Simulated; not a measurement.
# CH7AlSi2: single points with varied inputs

How do the results and run time of CH7AlSi2 respond when the settings are drawn wide?

The runs use an electronic-structure code, Gaussian basis; the settings change from run to run.

### 1 The geometry

An earlier PBE0-D4 in a triple-zeta def2 set relaxation fixed the geometry.

11 atoms, charge 0, spin multiplicity 1.

Atoms are counted from 1 here; the program's logs count them from 0.

Bond lengths: Al1–Si2 2.400 Å, Al1–H5 1.585 Å, Al1–H6 1.586 Å, Si2–C3 1.901 Å, Si2–Si4 2.410 Å, Si2–H7 1.503 Å, C3–Si4 1.875 Å, C3–H8 1.087 Å, C3–H9 1.087 Å, Si4–H10 1.484 Å, Si4–H11 1.478 Å. Angles: Si2–Al1–H5 114.0°, Si2–Al1–H6 119.7°, H5–Al1–H6 124.0°, Al1–Si2–C3 111.3°, Al1–Si2–Si4 69.8°, Al1–Si2–H7 110.3°, C3–Si2–Si4 49.9°, C3–Si2–H7 102.6°, Si4–Si2–H7 92.4°, Si2–C3–Si4 79.3°, Si2–C3–H8 115.5°, Si2–C3–H9 115.3°, Si4–C3–H8 117.0°, Si4–C3–H9 113.8°, H8–C3–H9 112.2°, Si2–Si4–C3 50.8°, Si2–Si4–H10 126.5°, Si2–Si4–H11 118.7° and more.

### 2 SVWN5/STO-3G

Set apart from the defaults: density fitting with def2-universal-jkfit.

in.yaml

```yaml
crystal:
  periodic: [false, false, false]
  atoms:
    - {symbol: Al, position_ang: [-1.599916, 1.223285, -0.084994]}
    - {symbol: Si, position_ang: [0.426674, 0.754683, 1.112202]}
    - {symbol: C, position_ang: [1.639302, -0.252772, 0.049770]}
    - {symbol: Si, position_ang: [0.002838, -0.974851, -0.512114]}
    - {symbol: H, position_ang: [-2.908315, 1.147138, 0.806440]}
    - {symbol: H, position_ang: [-1.530370, 1.935340, -1.500394]}
    - {symbol: H, position_ang: [0.150596, -0.170981, 2.263052]}
    - {symbol: H, position_ang: [2.307158, -0.911549, 0.598136]}
    - {symbol: H, position_ang: [2.159558, 0.309601, -0.721906]}
    - {symbol: H, position_ang: [-0.266490, -0.780864, -1.958145]}
    - {symbol: H, position_ang: [-0.315837, -2.336230, -0.031448]}
basis:
  gaussian: {orbitals: STO-3G, fitting: {mean_field: def2-universal-jkfit}}
hamiltonian: {xc: {name: SVWN5}}
output: {forces: true}
```

Started as:

```bash
dft run in.yaml --threads 2 --pin off --events-out ev --progress --plain --max-ram 4352MiB
```

Log:

```text
Functional definition: SVWN5
  name "SVWN5"
  cite "Dirac, Proc. Camb. Phil. Soc. 26, 376 (1930) doi:10.1017/S0305004100016108"
  cite "Slater, Phys. Rev. 81, 385 (1951) doi:10.1103/PhysRev.81.385"
  cite "Vosko, Wilk & Nusair, Can. J. Phys. 58, 1200 (1980) doi:10.1139/p80-159"
  exchange = slater_x
  correlation = vwn5_c
585 factors; integrals over basis functions are off by at most 7.5e-3 eV
mean field evaluation 1: about -23118.6187 eV, gradient 3.1e1 eV
mean field evaluation 2: about -23114.5186 eV, gradient 4.5e1 eV
mean field evaluation 4: about -23121.7971 eV, gradient 2.0e0 eV
mean field evaluation 8: about -23121.8142 eV, gradient 4.8e-2 eV
mean field -23121.81423115 eV, -849.7110004660 hartree, gradient 2.4e-5 eV, S^2 0.000000; 0 other end points of the search recorded, 0 dependent functions left out
the calculation of the forces begins
reference -23121.81425407 eV, -849.7110013084 hartree; 27, 27 occupied and 12, 12 virtual orbitals, 585 factors
Total energy: -23121.81425407 eV, -849.7110013084 hartree
Atom 0 at    -1.599916     1.223285    -0.084994 Å, force     0.892891    -0.486973     0.142123 eV/Å
Atom 1 at     0.426674     0.754683     1.112202 Å, force    -1.499362    -0.126615    -0.455691 eV/Å
Atom 2 at     1.639302    -0.252772     0.049770 Å, force    -0.747509    -0.116303    -0.035443 eV/Å
Atom 3 at     0.002838    -0.974851    -0.512114 Å, force    -1.015240     0.707867     0.028562 eV/Å
Atom 4 at    -2.908315     1.147138     0.806440 Å, force     1.235745    -0.004983    -0.855736 eV/Å
Atom 5 at    -1.530370     1.935340    -1.500394 Å, force    -0.072223    -0.660268     1.382316 eV/Å
Atom 6 at     0.150596    -0.170981     2.263052 Å, force     0.227335     0.345667    -0.595536 eV/Å
Atom 7 at     2.307158    -0.911549     0.598136 Å, force     0.198052    -0.153711     0.134806 eV/Å
Atom 8 at     2.159558     0.309601    -0.721906 Å, force     0.219390     0.138626    -0.145216 eV/Å
Atom 9 at    -0.266490    -0.780864    -1.958145 Å, force     0.307449    -0.244805     0.684732 eV/Å
Atom 10 at    -0.315837    -2.336230    -0.031448 Å, force     0.253471     0.601498    -0.284918 eV/Å
Dipole moment:     0.069123    -0.068388     0.015482 e Å
```

Run time: 0.9 s. Hardware: 2 threads of Intel Xeon Platinum 8259CL at 2.50GHz, shared host.

Largest force 1.572 eV/Å, dipole 0.47 D.

### 3 CCSD(T)/6-31++G**

Set apart from the defaults: high accuracy.

in.yaml: that of step 2 with these lines changed.

```diff
@@ -15,4 +15,5 @@
 basis:
-  gaussian: {orbitals: STO-3G, fitting: {mean_field: def2-universal-jkfit}}
-hamiltonian: {xc: {name: SVWN5}}
-output: {forces: true}
+  gaussian: {orbitals: "6-31++G**"}
+hamiltonian: {xc: {name: HF}}
+correlation: {method: ccsd_t}
+accuracy: high
```

The command is unchanged.

Log:

```text
Functional definition: HF
  name "HF"
  cite "Fock, Z. Phys. 61, 126 (1930) doi:10.1007/BF01340294"
  parent pbe
  exchange = exact_x
  correlation = 0
2750 factors; integrals over basis functions are off by at most 3.8e-9 eV
mean field evaluation 1: about -23442.6903 eV, gradient 3.2e1 eV
mean field evaluation 2: about -23442.7715 eV, gradient 3.2e1 eV
mean field evaluation 4: about -23446.0066 eV, gradient 3.4e0 eV
mean field evaluation 8: about -23446.0690 eV, gradient 1.4e-1 eV
mean field evaluation 16: about -23445.1543 eV, gradient 1.6e1 eV
mean field -23446.06921836 eV, -861.6271514580 hartree, gradient 3.8e-8 eV, S^2 0.000000; 0 other end points of the search recorded, 0 dependent functions left out
16 core orbitals not correlated: weight in the atoms' cores, before any rotation towards them, 1.000 or more for the frozen orbitals, at most 0.000 for the correlated occupied ones
reference -23446.06921836 eV, -861.6271514580 hartree; 11, 11 occupied and 103, 103 virtual orbitals, 2750 factors
second order -11.00128611 eV of doubles, -0.00000000 eV of singles
cycle   1  -12.01557340 eV  change    -1.0e0 eV  update   9.5e-2
cycle   2  -12.47816359 eV  change   -4.6e-1 eV  update   3.2e-2
cycle   3  -12.53628871 eV  change   -5.8e-2 eV  update   1.2e-2
cycle   4  -12.53204227 eV  change    4.2e-3 eV  update   4.1e-3
cycle   5  -12.53099519 eV  change    1.0e-3 eV  update   1.6e-3
cycle   6  -12.53061054 eV  change    3.8e-4 eV  update   6.4e-4
cycle   7  -12.53060547 eV  change    5.1e-6 eV  update   2.2e-4
cycle   8  -12.53066964 eV  change   -6.4e-5 eV  update   8.7e-5
cycle   9  -12.53066291 eV  change    6.7e-6 eV  update   2.8e-5
cycle  10  -12.53065449 eV  change    8.4e-6 eV  update   1.0e-5
cycle  11  -12.53065766 eV  change   -3.2e-6 eV  update   4.1e-6
cycle  12  -12.53065883 eV  change   -1.2e-6 eV  update   1.6e-6
cycle  13  -12.53066028 eV  change   -1.4e-6 eV  update   6.1e-7
cycle  14  -12.53066051 eV  change   -2.3e-7 eV  update   2.4e-7
cycle  15  -12.53066039 eV  change    1.2e-7 eV  update   1.0e-7
cycle  16  -12.53066034 eV  change    5.0e-8 eV  update   5.5e-8
cycle  17  -12.53066033 eV  change    1.1e-8 eV  update   3.7e-8
cycle  18  -12.53066032 eV  change    1.4e-8 eV  update   2.8e-8
cycle  19  -12.53066046 eV  change   -1.4e-7 eV  update   1.3e-7
cycle  20  -12.53066048 eV  change   -1.9e-8 eV  update   3.0e-8
cycle  21  -12.53066049 eV  change   -1.6e-8 eV  update   9.1e-9
cycle  22  -12.53066050 eV  change   -2.9e-9 eV  update   3.3e-9
cycle  23  -12.53066050 eV  change   -1.0e-9 eV  update   1.1e-9
perturbative correction -0.47133916 eV, -0.0173213946 hartree
Total energy: -23459.07121801 eV, -862.1049661323 hartree
```

It took 38 s on 2 threads of Intel Xeon Platinum 8259CL at 2.50GHz, shared host; peak memory 1.3 GiB.

T1 0.014.

### 4 wB97M-V/pcseg-2

in.yaml: that of step 3 with these lines changed.

```diff
@@ -15,5 +15,4 @@
 basis:
-  gaussian: {orbitals: "6-31++G**"}
-hamiltonian: {xc: {name: HF}}
-correlation: {method: ccsd_t}
-accuracy: high
+  gaussian: {orbitals: pcseg-2}
+hamiltonian: {xc: {name: wB97M-V}}
+output: {forces: true}
```

Launched as before.

Log:

```text
Functional definition: wB97M-V
  name "wB97M-V"
  cite "Mardirossian & Head-Gordon, J. Chem. Phys. 144, 214110 (2016) doi:10.1063/1.4952647"
  cite "Becke, J. Chem. Phys. 107, 8554 (1997) doi:10.1063/1.475007"
  cite "Vydrov & Van Voorhis, J. Chem. Phys. 133, 244103 (2010) doi:10.1063/1.3521275"
  # Of w^i u^j: cxij and so on, Table III.
  parameter omega = 0.3/bohr
  parameter cx = 0.15
  parameter cx01 = 1.007
  parameter cx10 = 0.259
  parameter css00 = 0.443
  parameter css04 = -1.437
  parameter css10 = -4.535
  parameter css20 = -3.390
  parameter css43 = 4.278
  parameter cos00 = 1.000
  parameter cos10 = 1.358
  parameter cos20 = 2.924
  parameter cos21 = -8.812
  parameter cos60 = -1.390
  parameter cos61 = 9.142
  parameter b = 6.0
  parameter c = 0.01
  gx(w, u) = 1 - cx + cx01*u + cx10*w
  gss(w, u) = css00 + css04*u^4 + css10*w + css20*w^2 + css43*w^4*u^3
  gos(w, u) = cos00 + cos10*w + (cos20 + cos21*u)*w^2 + (cos60 + cos61*u)*w^6
  exchange = spin_sum(e_x_unif_sr(omega)*gx(b97_w, b97_u_x)) + cx*exact_x_sr(omega) + exact_x_lr(omega)
  correlation = spin_sum(e_c_pw_mod_same_spin*gss(b97_w, b97_u_same))
      + integral(e_c_pw_mod_opposite_spin*gos(b97_w_opposite, b97_u_opposite)) + vv10(b, c)
1303 factors; their error is unknown
322 factors; integrals over basis functions are off by at most 1.4e-5 eV
mean field evaluation 1: about -23496.2365 eV, gradient 4.3e1 eV
mean field evaluation 2: about -23496.6084 eV, gradient 3.9e1 eV
mean field evaluation 4: about -23500.5747 eV, gradient 7.0e-1 eV
mean field evaluation 8: about -23500.6115 eV, gradient 2.6e-1 eV
mean field evaluation 16: about -23500.6116 eV, gradient 3.4e-5 eV
mean field -23500.61162801 eV, -863.6315480425 hartree, gradient 3.4e-5 eV, S^2 0.000000; 0 other end points of the search recorded, 0 dependent functions left out
the calculation of the forces begins
reference -23500.61169986 eV, -863.6315506833 hartree; 27, 27 occupied and 203, 203 virtual orbitals, 1303 factors
Total energy: -23500.61169986 eV, -863.6315506833 hartree
Atom 0 at    -1.599916     1.223285    -0.084994 Å, force    -0.105049     0.057421    -0.043898 eV/Å
Atom 1 at     0.426674     0.754683     1.112202 Å, force    -0.021871    -0.065732     0.066125 eV/Å
Atom 2 at     1.639302    -0.252772     0.049770 Å, force     0.003427     0.002421    -0.002662 eV/Å
Atom 3 at     0.002838    -0.974851    -0.512114 Å, force    -0.031880    -0.152684    -0.114669 eV/Å
Atom 4 at    -2.908315     1.147138     0.806440 Å, force     0.147455     0.004923    -0.088791 eV/Å
Atom 5 at    -1.530370     1.935340    -1.500394 Å, force     0.002887    -0.071133     0.157044 eV/Å
Atom 6 at     0.150596    -0.170981     2.263052 Å, force     0.034178     0.079293    -0.107260 eV/Å
Atom 7 at     2.307158    -0.911549     0.598136 Å, force    -0.067801     0.061126    -0.056420 eV/Å
Atom 8 at     2.159558     0.309601    -0.721906 Å, force    -0.038631    -0.051437     0.080583 eV/Å
Atom 9 at    -0.266490    -0.780864    -1.958145 Å, force     0.033864    -0.022215     0.163367 eV/Å
Atom 10 at    -0.315837    -2.336230    -0.031448 Å, force     0.043422     0.158018    -0.053418 eV/Å
Dipole moment:     0.320435    -0.148308     0.011040 e Å
```

Wall time 24 s (2 threads of Intel Xeon Platinum 8259CL at 2.50GHz, shared host); peak memory 0.82 GiB.

Largest force 0.194 eV/Å, dipole 1.70 D.

### 5 B3LYP5/ANO-RCC-VTZP

Set apart from the defaults: density fitting with def2-universal-jkfit, a grid of angular degree 23.

in.yaml: that of step 4 with these lines changed.

```diff
@@ -15,4 +15,3 @@
 basis:
-  gaussian: {orbitals: pcseg-2}
-hamiltonian: {xc: {name: wB97M-V}}
-output: {forces: true}
+  gaussian: {orbitals: ANO-RCC-VTZP, fitting: {mean_field: def2-universal-jkfit}, final_grid: {core_spheres: 8, valence_spheres: 7, degree: 23}}
+hamiltonian: {xc: {name: B3LYP5}}
```

Launched as before.

Log:

```text
Functional definition: B3LYP5
  name "B3LYP5"
  cite "Stephens, Devlin, Chabalowski & Frisch, J. Phys. Chem. 98, 11623 (1994) doi:10.1021/j100096a001"
  cite "Becke, Phys. Rev. A 38, 3098 (1988) doi:10.1103/PhysRevA.38.3098"
  cite "Lee, Yang & Parr, Phys. Rev. B 37, 785 (1988) doi:10.1103/PhysRevB.37.785"
  cite "Vosko, Wilk & Nusair, Can. J. Phys. 58, 1200 (1980) doi:10.1139/p80-159"
  parameter a0 = 0.2
  parameter ax = 0.72
  parameter ac = 0.81
  exchange = (1 - a0 - ax)*slater_x + ax*b88_x + a0*exact_x
  correlation = (1 - ac)*vwn5_c + ac*lyp_c
585 factors; integrals over basis functions are off by at most 9.9e-1 eV
mean field evaluation 1: about -23537.1092 eV, gradient 5.8e1 eV
mean field evaluation 2: about -23518.3749 eV, gradient 8.9e1 eV
mean field evaluation 4: about -23545.2670 eV, gradient 4.8e0 eV
mean field evaluation 8: about -23545.3605 eV, gradient 1.2e-1 eV
mean field evaluation 16: about -23545.3606 eV, gradient 3.8e-5 eV
mean field -23545.36055146 eV, -865.2760406475 hartree, gradient 3.8e-5 eV, S^2 0.000000; 0 other end points of the search recorded, 0 dependent functions left out
reference -23545.36089795 eV, -865.2760533809 hartree; 27, 27 occupied and 203, 203 virtual orbitals, 585 factors
Total energy: -23545.36089795 eV, -865.2760533809 hartree
Relativity: scalar
```

Run time: 8.5 s. Hardware: 2 threads of Intel Xeon Platinum 8259CL at 2.50GHz, shared host; peak memory 0.4 GiB.

### 6 B3LYP5/def2-mTZVPP

Options: charge -1, multiplicity 2, density fitting with def2-universal-jkfit, a point charge of 0.50 e beside it.

in.yaml: that of step 5 with these lines changed.

```diff
@@ -15,3 +15,6 @@
 basis:
-  gaussian: {orbitals: ANO-RCC-VTZP, fitting: {mean_field: def2-universal-jkfit}, final_grid: {core_spheres: 8, valence_spheres: 7, degree: 23}}
+  gaussian: {orbitals: def2-mTZVPP, fitting: {mean_field: def2-universal-jkfit}, point_charges: [{charge: 0.50, position_ang: [4.812, -0.957, -0.721]}]}
+total_charge: -1
+magnetization: {spin_polarized: true, initial_magnetization: 1}
 hamiltonian: {xc: {name: B3LYP5}}
+output: {forces: true}
```

The command is unchanged.

Log:

```text
Functional definition: B3LYP5
  name "B3LYP5"
  cite "Stephens, Devlin, Chabalowski & Frisch, J. Phys. Chem. 98, 11623 (1994) doi:10.1021/j100096a001"
  cite "Becke, Phys. Rev. A 38, 3098 (1988) doi:10.1103/PhysRevA.38.3098"
  cite "Lee, Yang & Parr, Phys. Rev. B 37, 785 (1988) doi:10.1103/PhysRevB.37.785"
  cite "Vosko, Wilk & Nusair, Can. J. Phys. 58, 1200 (1980) doi:10.1139/p80-159"
  parameter a0 = 0.2
  parameter ax = 0.72
  parameter ac = 0.81
  exchange = (1 - a0 - ax)*slater_x + ax*b88_x + a0*exact_x
  correlation = (1 - ac)*vwn5_c + ac*lyp_c
585 factors; integrals over basis functions are off by at most 3.7e-1 eV
mean field evaluation 1: about -23497.0064 eV, gradient 2.7e1 eV
mean field evaluation 2: about -23492.1858 eV, gradient 3.8e1 eV
mean field evaluation 4: about -23500.5293 eV, gradient 1.5e0 eV
mean field evaluation 8: about -23500.5461 eV, gradient 5.3e-2 eV
mean field evaluation 16: about -23500.5462 eV, gradient 4.4e-5 eV
mean field -23500.54619189 eV, -863.6291433096 hartree, gradient 4.4e-5 eV, S^2 0.756376; 0 other end points of the search recorded, 0 dependent functions left out
the calculation of the forces begins
reference -23500.54650065 eV, -863.6291546563 hartree; 28, 27 occupied and 102, 103 virtual orbitals, 585 factors
Total energy: -23500.54650065 eV, -863.6291546563 hartree
Atom 0 at    -1.599916     1.223285    -0.084994 Å, force     0.207316    -0.816991    -0.003760 eV/Å
Atom 1 at     0.426674     0.754683     1.112202 Å, force     0.949613     2.280594     2.009920 eV/Å
Atom 2 at     1.639302    -0.252772     0.049770 Å, force     0.228210    -0.805080    -0.593645 eV/Å
Atom 3 at     0.002838    -0.974851    -0.512114 Å, force    -1.470959    -0.007708    -0.800373 eV/Å
Atom 4 at    -2.908315     1.147138     0.806440 Å, force    -0.167962     0.025322    -0.034998 eV/Å
Atom 5 at    -1.530370     1.935340    -1.500394 Å, force    -0.084411     0.143682    -0.078318 eV/Å
Atom 6 at     0.150596    -0.170981     2.263052 Å, force    -0.143684    -0.228089    -0.160603 eV/Å
Atom 7 at     2.307158    -0.911549     0.598136 Å, force     0.086650    -0.058494     0.146904 eV/Å
Atom 8 at     2.159558     0.309601    -0.721906 Å, force     0.037090     0.159378    -0.023515 eV/Å
Atom 9 at    -0.266490    -0.780864    -1.958145 Å, force     0.443571    -0.505925    -0.416807 eV/Å
Atom 10 at    -0.315837    -2.336230    -0.031448 Å, force     0.213808    -0.255438    -0.110281 eV/Å
Dipole moment:     0.048635    -0.341471    -0.152135 e Å
```

Run time: 6 s. Hardware: 2 threads of Intel Xeon Platinum 8259CL at 2.50GHz, shared host; peak memory 0.29 GiB.

Largest force 3.185 eV/Å, ⟨S²⟩ 0.756.

### 7 CCSD/6-31G*

This run has the search for lower states set to light.

in.yaml: that of step 6 with these lines changed.

```diff
@@ -15,6 +15,5 @@
 basis:
-  gaussian: {orbitals: def2-mTZVPP, fitting: {mean_field: def2-universal-jkfit}, point_charges: [{charge: 0.50, position_ang: [4.812, -0.957, -0.721]}]}
-total_charge: -1
-magnetization: {spin_polarized: true, initial_magnetization: 1}
-hamiltonian: {xc: {name: B3LYP5}}
-output: {forces: true}
+  gaussian: {orbitals: "6-31G*"}
+hamiltonian: {xc: {name: HF}}
+correlation: {method: ccsd}
+scf: {lower_state_search: light}
```

The command is unchanged.

Log:

```text
Functional definition: HF
  name "HF"
  cite "Fock, Z. Phys. 61, 126 (1930) doi:10.1007/BF01340294"
  parent pbe
  exchange = exact_x
  correlation = 0
861 factors; integrals over basis functions are off by at most 7.1e-4 eV
mean field evaluation 1: about -23443.7102 eV, gradient 2.2e1 eV
mean field evaluation 2: about -23443.7771 eV, gradient 2.3e1 eV
mean field evaluation 4: about -23445.6663 eV, gradient 3.2e0 eV
mean field evaluation 8: about -23445.7098 eV, gradient 8.6e-2 eV
mean field evaluation 16: about -23445.6276 eV, gradient 3.0e-1 eV
mean field -23445.70989760 eV, -861.6139466637 hartree, gradient 3.1e-6 eV, S^2 0.000000; 0 other end points of the search recorded, 0 dependent functions left out
16 core orbitals not correlated: weight in the atoms' cores, before any rotation towards them, 1.000 or more for the frozen orbitals, at most 0.000 for the correlated occupied ones
reference -23445.70989760 eV, -861.6139466637 hartree; 11, 11 occupied and 59, 59 virtual orbitals, 861 factors
second order -9.66921855 eV of doubles, -0.00000000 eV of singles
cycle   1  -10.62694148 eV  change   -9.6e-1 eV  update   1.0e-1
cycle   2  -11.11298805 eV  change   -4.9e-1 eV  update   3.5e-2
cycle   3  -11.17346693 eV  change   -6.0e-2 eV  update   1.3e-2
cycle   4  -11.16990031 eV  change    3.6e-3 eV  update   4.1e-3
cycle   5  -11.16904256 eV  change    8.6e-4 eV  update   1.6e-3
cycle   6  -11.16865699 eV  change    3.9e-4 eV  update   6.6e-4
cycle   7  -11.16863816 eV  change    1.9e-5 eV  update   2.2e-4
cycle   8  -11.16869728 eV  change   -5.9e-5 eV  update   8.7e-5
cycle   9  -11.16869486 eV  change    2.4e-6 eV  update   2.7e-5
Total energy: -23456.87859245 eV, -862.0243886293 hartree
```

It took 3.1 s on 2 threads of Intel Xeon Platinum 8259CL at 2.50GHz, shared host; peak memory 0.25 GiB.

T1 0.016.

### 8 B2GP-PLYP/x2c-TZVPPall

This run has atoms shaken by 0.15 Å, finite nuclei, high accuracy.

in.yaml

```yaml
crystal:
  periodic: [false, false, false]
  atoms:
    - {symbol: Al, position_ang: [-1.719833, 0.969767, -0.125787]}
    - {symbol: Si, position_ang: [0.264714, 0.772261, 1.155214]}
    - {symbol: C, position_ang: [1.534948, -0.159670, 0.208810]}
    - {symbol: Si, position_ang: [0.147231, -0.804713, -0.311354]}
    - {symbol: H, position_ang: [-3.128172, 1.195021, 0.837079]}
    - {symbol: H, position_ang: [-1.404044, 1.708088, -1.730733]}
    - {symbol: H, position_ang: [-0.145471, -0.330484, 2.133663]}
    - {symbol: H, position_ang: [2.418169, -0.882648, 0.796700]}
    - {symbol: H, position_ang: [2.054629, 0.292816, -0.815188]}
    - {symbol: H, position_ang: [-0.050269, -0.723108, -1.814939]}
    - {symbol: H, position_ang: [-0.362364, -2.213888, -0.201995]}
basis:
  gaussian: {orbitals: x2c-TZVPPall, nuclear_model: gaussian}
hamiltonian: {xc: {name: B2GP-PLYP}}
accuracy: high
output: {forces: true}
```

Launched as before.

Log:

```text
Functional definition: B2GP-PLYP
  name "B2GP-PLYP"
  cite "Karton, Tarnopolsky, Lamère, Schatz & Martin, J. Phys. Chem. A 112, 12868 (2008) doi:10.1021/jp801805p"
  cite "Becke, Phys. Rev. A 38, 3098 (1988) doi:10.1103/PhysRevA.38.3098"
  cite "Lee, Yang & Parr, Phys. Rev. B 37, 785 (1988) doi:10.1103/PhysRevB.37.785"
  parameter a = 0.65
  parameter c = 0.36
  exchange = (1 - a)*b88_x + a*exact_x
  correlation = (1 - c)*lyp_c + c*(mp2_os + mp2_ss)
4466 factors; integrals over basis functions are off by at most 1.5e-8 eV
mean field evaluation 1: about -23520.7641 eV, gradient 3.9e1 eV
mean field evaluation 2: about -23521.0804 eV, gradient 3.9e1 eV
mean field evaluation 4: about -23524.8320 eV, gradient 3.5e0 eV
mean field evaluation 8: about -23524.8792 eV, gradient 2.9e-1 eV
mean field evaluation 16: about -23524.8796 eV, gradient 1.7e-4 eV
mean field -23524.87959874 eV, -864.5233795174 hartree, gradient 1.3e-8 eV, S^2 0.000000; 0 other end points of the search recorded, 0 dependent functions left out
16 core orbitals not correlated: weight in the atoms' cores, before any rotation towards them, 1.000 or more for the frozen orbitals, at most 0.000 for the correlated occupied ones
reference -23524.87962173 eV, -864.5233803624 hartree; 11, 11 occupied and 228, 228 virtual orbitals, 4466 factors
second order -16.60180668 eV of doubles, -0.00000000 eV of singles
the calculation of the forces begins
Total energy: -23530.85627213 eV, -864.7430182136 hartree
Relativity: scalar
Atom 0 at    -1.719833     0.969767    -0.125787 Å, force    -1.004909     1.993605    -1.155652 eV/Å
Atom 1 at     0.264714     0.772261     1.155214 Å, force    -0.350958     2.429243     2.992288 eV/Å
Atom 2 at     1.534948    -0.159670     0.208810 Å, force    10.945860     0.699738     0.626223 eV/Å
Atom 3 at     0.147231    -0.804713    -0.311354 Å, force    -6.883621    -6.786290    -5.818500 eV/Å
Atom 4 at    -3.128172     1.195021     0.837079 Å, force     1.247787    -0.477285    -0.956647 eV/Å
Atom 5 at    -1.404044     1.708088    -1.730733 Å, force    -0.640325    -0.764921     1.750855 eV/Å
Atom 6 at    -0.145471    -0.330484     2.133663 Å, force     0.340424     0.333232    -0.225045 eV/Å
Atom 7 at     2.418169    -0.882648     0.796700 Å, force    -2.841798     2.456857    -1.674205 eV/Å
Atom 8 at     2.054629     0.292816    -0.815188 Å, force    -1.216650    -0.695702     3.152272 eV/Å
Atom 9 at    -0.050269    -0.723108    -1.814939 Å, force     0.057783     0.476981     0.565447 eV/Å
Atom 10 at    -0.362364    -2.213888    -0.201995 Å, force     0.346407     0.334542     0.742965 eV/Å
Dipole moment:     0.379376    -0.227820     0.130081 e Å
```

Run time: 2.5 min. Hardware: 2 threads of Intel Xeon Platinum 8259CL at 2.50GHz, shared host; peak memory 2 GiB.

Largest force 11.282 eV/Å, dipole 2.22 D.

(Continued in part 2 of 2.)
